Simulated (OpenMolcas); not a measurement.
# Au²⁺ among point charges: CASSCF and CASPT2 levels and susceptibility

Aim: the splitting of the states of Au²⁺ in the field of 6 point charges, its lowest levels with spin-orbit coupling and its magnetic susceptibility.

Program: OpenMolcas 26.06. Level of theory: state-averaged CASSCF and CASPT2, spin-orbit coupling by RASSI with atomic mean-field integrals. These are calculated values, not measurements, unless marked.

**1. What is computed**

| Item | Value |
| --- | --- |
| Species | Au²⁺ (gold, Z = 79, 77 electrons) |
| Basis | ANO-RCC-VDZP [7s6p4d2f], 59 functions |
| Scalar Hamiltonian | DKH2, point nucleus |
| Inactive shells | 1s 2s 2p 3s 3p 3d 4s 4p 4d 4f 5s 5p |
| Active space | 9 electrons in 5 orbitals (5d) |
| Some configurations of this space | 5d⁹ |
| Orbitals | optimised for each spin and parity, averaged over all roots |

The outer shells:

5d9
```
5d [↑↓][↑↓][↑↓][↑↓][↑ ]
```

The ion sits among 6 point charges of -1.1 e arranged as a tetragonal octahedron (D4h), 2.23 Å from the ion, with the axial distance 2.029 Å.

The work runs as a chain of OpenMolcas steps in one folder; each step below is one input file. Labels, J, g values, rates, χT and fits are worked out afterwards by a script from the matrices that RASSI stores. The input lists half of the charges; inversion (Group=XYZ) makes the rest.

**2. GATEWAY and SEWARD: basis and integrals**

a.inp reads:

```
&GATEWAY
Coord
1

Au 0.0 0.0 0.0
Basis=ANO-RCC-VDZP
Group=XYZ
NoMove
AngMom=0.0 0.0 0.0
AMFI
XField
3 Angstrom 0
2.230000 0.000000 0.000000 -1.100000
0.000000 2.230000 0.000000 -1.100000
0.000000 0.000000 2.029300 -1.100000
&SEWARD
```

Launch:

```
$ OMP_NUM_THREADS=1 MOLCAS_MEM=1689 MOLCAS_PROJECT=a pymolcas a.inp > a.log
```

Log:

```text
Basis set label: AU.ANO-RCC...7S6P4D2F.

      Electronic valence basis set:
      ------------------
      Associated Effective Charge  79.000000 au
      Associated Actual Charge     79.000000 au
      Nuclear Model: Point charge

      Shell  nPrim  nBasis  Cartesian Spherical Contaminant
         s      24       7        X
         p      21       6        X
         d      15       4                 X
         f      11       2                 X
                  Relativistic Douglas-Kroll-Hess integrals:
                    - DKH order of Hamiltonian: 2
                    - DKH order of Properties : 0
                  Atomic mean-field integrals
```

**3. Reference wave functions, doublets of even parity, 5 roots**

a.inp reads:

```
&RASSCF
FileOrb=start.orb
Symmetry=1
Spin=2
nActEl=9 0 0
Inactive=15 19
Ras2=5 0
CIRoot=5 5 1
SDav=5
CIMx=300
Iter=120 100
PrWF=0.3
OrbListing=Nothing
MaxOrb=0
>>> COPY $Project.JobIph JOB001
```

start.orb holds the contracted functions of the basis, ordered by shell, or the orbitals of the step before.

Log:

```text
Wave function specifications:
      -----------------------------

      Number of closed shell electrons          68
      Number of electrons in active shells       9
      Max number of holes in RAS1 space          0
      Max nr of electrons in RAS3 space          0
      Number of inactive orbitals               34
      Number of active orbitals                  5
      Number of secondary orbitals              20
      Spin quantum number                      0.5
      State symmetry                             1
Orbital specifications:
      -----------------------

      Symmetry species                           1   2
                                                ag  au
      Frozen orbitals                            0   0
      Inactive orbitals                         15  19
      Active orbitals                            5   0
      RAS1 orbitals                              0   0
      RAS2 orbitals                              5   0
      RAS3 orbitals                              0   0
      Secondary orbitals                         7  13
      Deleted orbitals                           0   0
      Number of basis functions                 27  32
      Number of CSFs                             5
      Number of root(s) required                 5
      Iter CI   SX   CI       RASSCF       Energy    max ROT     max BLB   max BLB  Level Ln srch  Step   QN
          iter iter root      energy       change     param      element    value   shift minimum  type update
 Nr of preliminary CI iterations:   1
      Total energies have been shifted. Add               -18000.00 au
        1   1    6    0  -995.80148421    0.00E+00   9.67E-02   18  25 1  3.04E-01*  0.00   0.00    SX    NO
        2   1    6    0  -995.86316568   -6.17E-02*  3.85E-02   17  23 2  1.05E-01*  0.03   0.00    SX    NO
        3   1    5    0  -995.87516951   -1.20E-02*  2.24E-02   18  25 1  6.57E-02*  0.00   0.00    SX    NO
        4   1    6    0  -995.87924847   -4.08E-03*  1.45E-02   16  23 1 -3.87E-02*  0.00   0.00    SX    NO
        5   1    5    0  -995.88078749   -1.54E-03*  5.34E-03   20  27 1  2.47E-02*  0.00   0.61    QN   YES
        6   1    5    0  -995.88182947   -1.04E-03*  1.92E-03   18  21 1  1.81E-03*  0.00   1.04    QN   YES
        7   1    4    0  -995.88183746   -7.99E-06*  1.43E-03   18  21 1  1.03E-03*  0.00   1.75    LS   YES
        8   1    5    0  -995.88183925   -1.80E-06* -7.91E-04   18  25 1 -7.40E-04*  0.00   1.00    QN   YES
        9   1    4    0  -995.88184052   -1.27E-06* -2.51E-04   18  25 1 -2.10E-04*  0.00   1.32    QN   YES
       10   1    3    0  -995.88184060   -8.04E-08*  3.68E-06   18  25 1 -9.98E-06   0.00   1.00    QN   YES
       11   1    2    0  -995.88184060   -9.46E-11  -1.22E-06   18  25 1 -2.35E-06   0.00   2.50    QN   YES
      Convergence after 11 iterations
       12   1    2    0  -995.88184060   -4.37E-11  -1.22E-06   19  22 2 -7.90E-08   0.00   2.50    QN   YES
      Natural orbitals and occupation numbers for root  1
      sym 1:   2.000000   1.000000   2.000000   2.000000   2.000000
      Natural orbitals and occupation numbers for root  2
      sym 1:   2.000000   2.000000   2.000000   2.000000   1.000000
      Natural orbitals and occupation numbers for root  3
      sym 1:   2.000000   1.000000   2.000000   2.000000   2.000000
::    RASSCF root number  1 Total energy: -18995.90075236
::    RASSCF root number  2 Total energy: -18995.88783240
::    RASSCF root number  3 Total energy: -18995.87551806
::    RASSCF root number  4 Total energy: -18995.87551806
::    RASSCF root number  5 Total energy: -18995.86958214
```

**4. RASSI: spin-orbit coupling between the states**

a.inp reads:

```
&RASSI
NrOfJobIphs=1 5
1 2 3 4 5
IphNames
JOB001
EJob
SpinOrbit
DIPRint=1.0
SOCoupling=1000.0
Subsets=2
Property=9
'ANGMOM' 1 'ANGMOM' 2 'ANGMOM' 3 'MLTPL  1' 1 'MLTPL  1' 2 'MLTPL  1' 3
'AMFI' 1 'AMFI' 2 'AMFI' 3
SOProperty=3
'ANGMOM' 1 'ANGMOM' 2 'ANGMOM' 3
```

Launch:

```
$ OMP_NUM_THREADS=1 MOLCAS_MEM=1689 MOLCAS_PROJECT=a pymolcas a.inp > a.log
```

Log:

```text
SPIN-FREE ENERGIES:
  (Shifted by EMIN (a.u.) =     -18995.9007523641)

 SF State       Relative EMIN(au)   Rel lowest level(eV)    D:o, cm**(-1)      L_eff

     1             0.0000000000        0.0000000000              0.0000         2.0
     2             0.0129199682        0.3515702459           2835.6053         2.0
     3             0.0252343069        0.6866604716           5538.2902         2.0
     4             0.0252343069        0.6866604716           5538.2902         2.0
     5             0.0311702202        0.8481849015           6841.0726         2.0
     Dipole printing threshold changed to   1.00000000E+00
Eigenvalues of complex Hamiltonian:
   -----------------------------------
  (Shifted by EMIN (a.u.) =     -18995.9007523641)

 SO State       Relative EMIN(au)   Rel lowest level(eV)    D:o, cm**(-1)     J-value

     1            -0.0169120634        0.0000000000              0.0000         2.4
     2            -0.0169120634        0.0000000000              0.0000         2.4
     3            -0.0063240815        0.2881136642           2323.7934         1.5
     4            -0.0063240815        0.2881136642           2323.7934         1.5
     5             0.0035516563        0.5568461802           4491.2673         1.9
     6             0.0035516563        0.5568461802           4491.2673         1.9
     7             0.0540781736        1.9317427577          15580.5561         1.5
     8             0.0540781736        1.9317427577          15580.5561         1.5
     9             0.0601651174        2.0973769375          16916.4858         0.8
    10             0.0601651174        2.0973769375          16916.4858         0.8
Weights of the five most important spin-orbit-free states for each spin-orbit state.

 SO State  Total energy (au)           Spin-free states, spin, and weights
 -------------------------------------------------------------------------------------------------------
    1        -0.016912       1 0.5  0.7618    3 0.5  0.1191    4 0.5  0.1191    5 0.5  0.0000    2 0.5  0.0000
    2        -0.016912       1 0.5  0.7618    3 0.5  0.1191    4 0.5  0.1191    5 0.5  0.0000    2 0.5  0.0000
    3        -0.006324       2 0.5  0.6899    5 0.5  0.1186    4 0.5  0.0958    3 0.5  0.0958    1 0.5  0.0000
    4        -0.006324       2 0.5  0.6899    5 0.5  0.1186    4 0.5  0.0958    3 0.5  0.0958    1 0.5  0.0000
    5         0.003552       5 0.5  0.3729    3 0.5  0.3014    4 0.5  0.3014    2 0.5  0.0243    1 0.5  0.0000
    6         0.003552       5 0.5  0.3729    3 0.5  0.3014    4 0.5  0.3014    2 0.5  0.0243    1 0.5  0.0000
    7         0.054078       3 0.5  0.3809    4 0.5  0.3809    1 0.5  0.2382    5 0.5  0.0000    2 0.5  0.0000
    8         0.054078       3 0.5  0.3809    4 0.5  0.3809    1 0.5  0.2382    5 0.5  0.0000    2 0.5  0.0000
    9         0.060165       5 0.5  0.5085    2 0.5  0.2858    4 0.5  0.1028    3 0.5  0.1028    1 0.5  0.0000
   10         0.060165       5 0.5  0.5085    2 0.5  0.2858    4 0.5  0.1028    3 0.5  0.1028    1 0.5  0.0000
 -------------------------------------------------------------------------------------------------------
```

These steps: 1.9 s of run time, 1 thread of Arm Neoverse V1, shared host.

States without spin-orbit coupling:

| state | degeneracy | E (cm-1) | free-ion L (%) |
| --- | --- | --- | --- |
| 2A1 | 1 | 0 | D (100) |
| 2B1 | 1 | 2836 | D (100) |
| 2E | 2 | 5538 | D (100) |
| 2B2 | 1 | 6841 | D (100) |

With spin-orbit coupling:

```
E (cm-1)  Degeneracy  Label  2S+1               g
     0.0           2   E1/2     2  1.52 3.61 3.61
    2324           2   E3/2     2  2.60 2.60 3.14
    4491           2   E3/2     2  0.86 2.38 2.38
   15581           2   E1/2     2  0.48 1.61 1.61
   16916           2   E3/2     2  0.22 0.22 2.28
```

Principal g values are given for doublets only; a zero marks a field direction without first-order Zeeman splitting.

Powder χT (cm³ K/mol): 0.89 at 2 K, 0.89 at 5 K, 0.89 at 10 K, 0.89 at 20 K, 0.90 at 50 K, 0.91 at 100 K, 0.93 at 150 K, 0.94 at 200 K, 0.95 at 250 K, 0.96 at 300 K.

**5. CASPT2: IPEA 0.25, imaginary shift 0.1 (closed shells correlated: 5s 5p)**

a.inp reads:

```
>>> COPY JOB001 $Project.JobIph
&CASPT2
Multistate=5 1 2 3 4 5
NoMult
Frozen=14 16
IPEA=0.25
Imaginary=0.1
MaxIter=60
WThr=0.0 0.3 0.05
PrWF=0.5
NoMix
```

Log:

```text
Orbital specifications:
      -----------------------

      Symmetry species                           1   2
                                                ag  au
      Frozen orbitals                           14  16
      Inactive orbitals                          1   3
      Active orbitals                            5   0
      Secondary orbitals                         7  13
      Deleted orbitals                           0   0
      Number of basis functions                 27  32
Type of calculation                        SS-CASPT2
      Fock operator                              state-specific
      IPEA shift                                 0.25
      Real shift                                 0.00
      Imaginary shift                            0.10
      The input orbitals will be transformed to quasi-canonical
Reference energy:      -18995.9007523641
      E2 (Non-variational):      -0.3043192696
      Shift correction:          -0.0002065459
      E2 (Variational):          -0.3045258154
      Total energy:          -18996.2052781796
      Residual norm:              0.0000000689
      Reference weight:           0.93341
      Contributions to the CASPT2 correlation energy
      Active & Virtual Only:         -0.1920642598
      One Inactive Excited:          -0.0864226971
      Two Inactive Excited:          -0.0258323127
Reference energy:      -18995.8878323959
      E2 (Non-variational):      -0.3037864574
      Shift correction:          -0.0001884501
      E2 (Variational):          -0.3039749075
      Total energy:          -18996.1918073034
      Residual norm:              0.0000001058
      Reference weight:           0.93402
      Contributions to the CASPT2 correlation energy
      Active & Virtual Only:         -0.1914025391
      One Inactive Excited:          -0.0865520488
      Two Inactive Excited:          -0.0258318695
::    CASPT2 Root  1     Total energy: -18996.20527818
::    CASPT2 Root  2     Total energy: -18996.19180730
::    CASPT2 Root  3     Total energy: -18996.17786934
::    CASPT2 Root  4     Total energy: -18996.17786934
::    CASPT2 Root  5     Total energy: -18996.17186354
```

Time for this run: 0.62 s (1 thread of Arm Neoverse V1, shared host).

SS-CASPT2: lowest energy less the reference's lowest, -0.3045 hartree; reference weights 0.933 to 0.935.

States without spin-orbit coupling:

| state | degeneracy | E (cm-1) | free-ion L (%) |
| --- | --- | --- | --- |
| 2A1 | 1 | 0 | D (100) |
| 2B1 | 1 | 2957 | D (100) |
| 2E | 2 | 6016 | D (100) |
| 2B2 | 1 | 7334 | D (100) |

With spin-orbit coupling:

```
E (cm-1)  Degeneracy  Label  2S+1               g
       0           2   E1/2     2  1.55 3.60 3.60
    2440           2   E3/2     2  2.57 2.57 3.28
    4860           2   E3/2     2  1.02 2.34 2.34
   15840           2   E1/2     2  0.45 1.59 1.59
   17190           2   E3/2     2  0.23 0.23 2.26
```

Powder χT (cm³ K/mol): 0.88 at 2 K, 0.88 at 5 K, 0.89 at 10 K, 0.89 at 20 K, 0.90 at 50 K, 0.91 at 100 K, 0.92 at 150 K, 0.93 at 200 K, 0.94 at 250 K, 0.95 at 300 K.

**6. The methods side by side**

A. CASSCF
B. SS-CASPT2, IPEA 0.25, imaginary shift 0.1 (closed shells correlated: 5s 5p)

| method | ground state | first state of that spin (cm-1) | first gap with spin-orbit (cm-1) | χT at 300 K |
| --- | --- | --- | --- | --- |
| A | 2A1 | 2B1 2836 | 2323.8 | 0.96 |
| B | 2A1 | 2B1 2957 | 2443.4 | 0.95 |

**7. Results**

| quantity | value |
| --- | --- |
| method | SS-CASPT2, IPEA 0.25, imaginary shift 0.1 (closed shells correlated: 5s 5p) |
| spin-free ground state | 2A1, 1-fold in its orbital part |
| first state of the same spin within the active space | 2B1 at 2960 cm⁻¹ |
| lowest level | 2-fold E1/2, g = 1.55, 3.60, 3.60 |
| next level | 2443.4 cm⁻¹ |
| χT at 300 K | 0.95 cm³ K/mol |
| effective moment at 300 K | 2.76 μB |

Cost by method:

| method | time of its own steps | time with the reference |
| --- | --- | --- |
| A. CASSCF | 1.9 s | 1.9 s |
| B. SS-CASPT2, IPEA 0.25, imaginary shift 0.1, +5s 5p | 0.62 s | 2.5 s |

Times are of one thread on a shared host.

What this shows: The spin-free ground state (2A1) comes to 100 % from free-ion D terms and keeps the highest spin of the shell. χT at 300 K is 0.95, against 0.38 cm³ K/mol for the spin alone, so orbital moment adds to it. The field of point charges can differ much from that of real complexes. Point charges carry no covalency, so the field is a model and not that of real ligands.
